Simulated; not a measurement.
# YPt3: stress in a strained cell

YPt3 is deformed so: equal xx and yy strain of -2 %. What stress and forces result, by LAPW, PAW and all-electron datasets made for the crystal?

Computed with an electronic-structure code (DFT PBEsol, scalar-relativistic, unless a step's input says otherwise).

### 1 The structure to begin with

Symmetry: Pm-3m, No. 221, cubic system. The conventional cell has a = 4.076 Å, b = 4.076 Å, c = 4.076 Å, α = 90.00°, β = 90.00°, γ = 90.00°. Around Y (site symmetry m-3m) lie 12 Pt at 2.88 Å. Around Pt (site symmetry 4/mmm) lie 4 Y at 2.88 Å and 8 Pt at 2.88 Å.

Coordinates:

```xyz
4
Lattice="4.0761 0.0000 0.0000 0.0000 4.0761 0.0000 0.0000 0.0000 4.0761" Properties=species:S:1:pos:R:3 pbc="T T T"
Y     0.0000    0.0000    0.0000
Pt    0.0000    2.0381    2.0381
Pt    2.0381    0.0000    2.0381
Pt    2.0381    2.0381    0.0000
```

Atoms are numbered in the order of the input: Y1, Pt2, Pt3, Pt4.

### 2 The deformed structure

Space group Pm-3m before, P4/mmm after.

### 3 LAPW, all electrons

File input.yaml:

```yaml
crystal:
  lattice:
    - [3.994578, 0.0, 0.0]
    - [0.0, 3.994578, 0.0]
    - [0.0, 0.0, 4.0761]
  atoms:
    - { symbol: "Y", position: [0.0, 0.0, 0.0] }
    - { symbol: Pt, position: [0.0, 0.5, 0.5] }
    - { symbol: Pt, position: [0.5, 0.0, 0.5] }
    - { symbol: Pt, position: [0.5, 0.5, 0.0] }
kpoints:
  mp_grid: { grid: [8, 8, 8] }
  band_path:
    path:
      - [0.0, 0.0, 0.0]
      - [0.0, 0.5, 0.0]
      - [0.5, 0.5, 0.0]
      - [0.0, 0.0, 0.0]
      - [0.0, 0.0, 0.5]
      - [0.0, 0.5, 0.5]
      - [0.5, 0.5, 0.5]
      - [0.0, 0.0, 0.5]
      - [0.0, 0.5, 0.0]
    npoints: 5
scf:
  occupations: { method: fermi_dirac, width: 0.08 }
hamiltonian:
  xc: pbesol
  pseudopotentials: { kind: all_electron, lapw: { basis_error: 0.0005 } }
output:
  forces: true
  stress: true
  eigenvalues: true
```

Command:

```console
dft run input.yaml --threads 1 --pin off --max-ram 4096MiB --backend cpu --events-out ev --progress --plain --runs-dir out
```

Output, cut to the lines that bear on the results:

```text
LAPW: plane waves up to 8.544 Å⁻¹, error target 5.0e-4 eV per atom; small_component_spin mean_spin; Y in spheres of 1.412 Å, 29 of its electrons in bands, Dirac shells []; Pt in spheres of 1.412 Å, 42 of its electrons in bands, Dirac shells []
[...]
Pseudopotentials: kind: all_electron
Pseudopotential: Y, LAPW, valence charge 29, Koelling and Harmon's equation, gaussian nucleus
Pseudopotential: Pt, LAPW, valence charge 42, Koelling and Harmon's equation, gaussian nucleus
Functional definition: PBEsol
[...]
Crystal: 4 atoms, lattice volume = 65.041 Å³
Basis set: ecut = 278.11632979200556 eV, 707 PW (Γ), exchange–correlation at level 2
Bands: 93, of which v1, the nominal top of the filled ones, is band 78 counted from 1 (77 counted from 0)
Symmetry: 16 space group operations
Space group: P4/mmm (ITA 123), of the structure as read, at distance tolerance 4.0e-5 Å
k-points: 75 of 512
[...]
SCF iter   1: F=—  HF=-1594526.757708 eV  |F-HF|=—  |Δ(HF+E_count)|=         —  Δρ=5.01e-2  dr2=3.13e0  ethr=2.02e-3  ⟨swp⟩=2.0  Hψ=42179  notcnv=0
[...]
the basis was enlarged: its passes take 2.0 MiB over the memory plan, 1 of 1 planned eigensolver slots
[...]
SCF iter  12: F=-1594524.114531 eV  HF=-1594524.114531 eV  |F-HF|=4.45e-8  |Δ(HF+E_count)|=   1.35e-7  Δρ=9.06e-6  dr2=8.00e-8  ethr=1.15e-10  ⟨swp⟩=2.0  Hψ=20541  notcnv=0
[...]
NSCF: frozen V_eff on 41 k-points
SCF converged after 12 iterations
Free energy (F): -1594524.114531 eV
[...]
E sigma→0 (E₀):  -1594524.082989 eV
Entropy (-TS):   -0.063084 eV (-15.771 meV/atom)
Fermi energy:    25.297060 eV
[...]
--- Forces (eV/Å), atoms counted from 1 ---
  atom   1  Y     -0.00000000     0.00000000     0.00000000
  atom   2  Pt     0.00000000     0.00000000     0.00000000
  atom   3  Pt    -0.00000000     0.00000000     0.00000000
  atom   4  Pt     0.00000000     0.00000000     0.00000000
[...]
--- Stress (GPa, compression-positive) ---
        7.567341       0.000000       0.000000
        0.000000       7.567341       0.000000
        0.000000       0.000000       4.902811
  P = ⅓ Tr σ = 6.6792 GPa (66.792 kbar)
--- Band table (eV; the first three rows and the last of 75) ---
[...]
```

It took 3.2 min on 1 thread of Arm Neoverse V2, shared host; peak memory 1.2 GiB.

Read from it: pressure 6.68 GPa; no gap.

### 4 PAW with frozen cores

File input.yaml:

```yaml
crystal:
  lattice:
    - [3.994578, 0.0, 0.0]
    - [0.0, 3.994578, 0.0]
    - [0.0, 0.0, 4.0761]
  atoms:
    - { symbol: "Y", position: [0.0, 0.0, 0.0] }
    - { symbol: Pt, position: [0.0, 0.5, 0.5] }
    - { symbol: Pt, position: [0.5, 0.0, 0.5] }
    - { symbol: Pt, position: [0.5, 0.5, 0.0] }
kpoints:
  mp_grid: { grid: [8, 8, 8] }
scf:
  occupations: { method: fermi_dirac, width: 0.08 }
hamiltonian:
  xc: pbesol
  pseudopotentials: { kind: paw }
output:
  forces: true
  stress: true
  eigenvalues: true
  efg: { contact_densities: true }
```

Command:

```console
dft run input.yaml --threads 1 --pin off --max-ram 4096MiB --backend cpu --events-out ev --progress --plain --runs-dir out
```

Output, cut to the lines that bear on the results:

```text
Y, Pt: output.efg is read without spin–orbit coupling, which moves field gradients at and beside such atoms by some per cent and up to a factor of two; PAW files take it under magnetization.noncollinear and magnetization.spin_orbit
[...]
Pseudopotentials: kind: paw
Pseudopotential: Y, paw, valence charge 11, recommended cutoff 420 eV (normal)
Pseudopotential: Pt, paw, valence charge 18, recommended cutoff 420 eV (normal)
Functional definition: PBEsol
[...]
Crystal: 4 atoms, lattice volume = 65.041 Å³
Basis set: ecut = 420 eV, 1277 PW (Γ), exchange–correlation on 54×54×60 points (8 copies of the dense FFT grid, shifted against one another)
Bands: 39, of which v1, the nominal top of the filled ones, is band 33 counted from 1 (32 counted from 0)
Symmetry: 16 space group operations
Space group: P4/mmm (ITA 123), of the structure as read, at distance tolerance 4.0e-5 Å
k-points: 75 of 512
[...]
--- Stress (GPa, compression-positive) ---
        7.577405       0.000000       0.000000
        0.000000       7.577405       0.000000
        0.000000       0.000000       4.914811
  P = ⅓ Tr σ = 6.6899 GPa (66.899 kbar)
--- PAW observables at the nuclei: V_zz in 10²¹ V/m², potentials from the cell's mean, atoms counted from 1 ---
  atom   1  Y  V_zz =    -0.144260   η = 0.0000   by run symmetry: allowed
            electrostatic potential = -5730.909002 V   contact ρ = 443163.649697 e/Å³
  atom   2  Pt V_zz =    -7.409449   η = 0.1303   by run symmetry: allowed
            electrostatic potential = -16126.035486 V   contact ρ = 12069407.308629 e/Å³
  atom   3  Pt V_zz =    -7.409449   η = 0.1303   by run symmetry: allowed
            electrostatic potential = -16126.035486 V   contact ρ = 12069407.308629 e/Å³
  atom   4  Pt V_zz =    -9.070311   η = 0.0000   by run symmetry: allowed
            electrostatic potential = -16126.032341 V   contact ρ = 12069410.924904 e/Å³
--- Band table (eV; the first three rows and the last of 75) ---
[...]
```

It took 9 s on 1 thread of Arm Neoverse V2, shared host; peak memory 0.48 GiB.

In short: pressure 6.69 GPa; no gap; Vzz Y1 -0.14 (η = 0.00), Pt2 -7.41 (η = 0.13), Pt4 -9.07 (η = 0.00) (10²¹ V/m²).

### 5 All-electron PAW on datasets made for the crystal

Edit input.yaml of step 4 so:

```diff
@@ -16,3 +16,3 @@
   xc: pbesol
-  pseudopotentials: { kind: paw }
+  pseudopotentials: { kind: all_electron, datasets: crystal }
 output:
```

Command:

```console
dft run input.yaml --threads 1 --pin off --max-ram 4096MiB --backend cpu --events-out ev --progress --plain --runs-dir out
```

Output, cut to the lines that bear on the results:

```text
[...]
band count auto-derived: 41 (N_el = 65.0; filled up to band 33; 39 by the electrons, moments and atoms)
Y, Pt: output.efg is read without spin–orbit coupling, which moves field gradients at and beside such atoms by some per cent and up to a factor of two; PAW files take it under magnetization.noncollinear and magnetization.spin_orbit
[...]
Pseudopotentials: kind: all_electron
Pseudopotential: Y, paw, valence charge 11, recommended cutoff 260 eV (normal), Koelling and Harmon's equation, gaussian nucleus
Pseudopotential: Pt, paw, valence charge 18, recommended cutoff 260 eV (normal), Koelling and Harmon's equation, gaussian nucleus
Functional definition: PBEsol
[...]
Crystal: 4 atoms, lattice volume = 65.041 Å³
Basis set: ecut = 260 eV, 619 PW (Γ), exchange–correlation on 48×48×48 points (8 copies of the dense FFT grid, shifted against one another)
[...]
--- Stress (GPa, compression-positive) ---
        7.569259       0.000000       0.000000
        0.000000       7.569259       0.000000
        0.000000       0.000000       4.904513
  P = ⅓ Tr σ = 6.6810 GPa (66.810 kbar)
--- PAW observables at the nuclei: V_zz in 10²¹ V/m², potentials from the cell's mean, atoms counted from 1 ---
  atom   1  Y  V_zz =    -0.142126   η = 0.0000   by run symmetry: allowed
            electrostatic potential = -5728.917570 V   contact ρ = 443228.338103 e/Å³
  atom   2  Pt V_zz =    -7.435547   η = 0.1359   by run symmetry: allowed
            electrostatic potential = -16123.143076 V   contact ρ = 12062273.723474 e/Å³
  atom   3  Pt V_zz =    -7.435547   η = 0.1359   by run symmetry: allowed
            electrostatic potential = -16123.143074 V   contact ρ = 12062273.723426 e/Å³
  atom   4  Pt V_zz =    -9.121551   η = 0.0000   by run symmetry: allowed
            electrostatic potential = -16123.135606 V   contact ρ = 12062277.296860 e/Å³
--- Band table (eV; the first three rows and the last of 75) ---
[...]
```

Wall time 39 s (1 thread of Arm Neoverse V2, shared host); peak memory 1 GiB.

Read from it: pressure 6.68 GPa; no gap; Vzz Y1 -0.14 (η = 0.00), Pt2 -7.44 (η = 0.14), Pt4 -9.12 (η = 0.00) (10²¹ V/m²).

### 6 Side by side

Stress (GPa, compression positive):

```
          method    xx    yy    zz    yz    xz    xy
            LAPW  7.57  7.57  4.90  0.00  0.00  0.00
             PAW  7.58  7.58  4.91  0.00  0.00  0.00
crystal datasets  7.57  7.57  4.90  0.00  0.00  0.00
```

| method | pressure (GPa) | Vzz Y1 (10²¹ V/m²) | Vzz Pt2 (10²¹ V/m²) | Vzz Pt4 (10²¹ V/m²) | SCF cycles, by the record's count |
| --- | --- | --- | --- | --- | --- |
| LAPW | 6.68 | – | – | – | 12 |
| PAW | 6.69 | -0.14 | -7.41 | -9.07 | 6 |
| crystal datasets | 6.68 | -0.14 | -7.44 | -9.12 | 13 |

### 7 What came out

| quantity | value |
| --- | --- |
| pressure | LAPW 6.68, PAW 6.69, crystal datasets 6.68 GPa |
| largest shear or deviatoric stress (LAPW) | 1.78 GPa |

**Reading.** The largest part of the stress beyond the pressure is 1.78 GPa in size, in the zz component; the atoms are carried along and not relaxed. No run of the undeformed cell stands beside it, so pressure and stress hold what the given cell had before the change, as far as its symmetry allows. PAW: stress within 0.02 GPa of LAPW. Crystal datasets: stress within 0.01 GPa of LAPW. Spin-orbit coupling is left out, though the cell holds Pt; in elements this heavy it can shift bands and gaps by tenths of an eV.
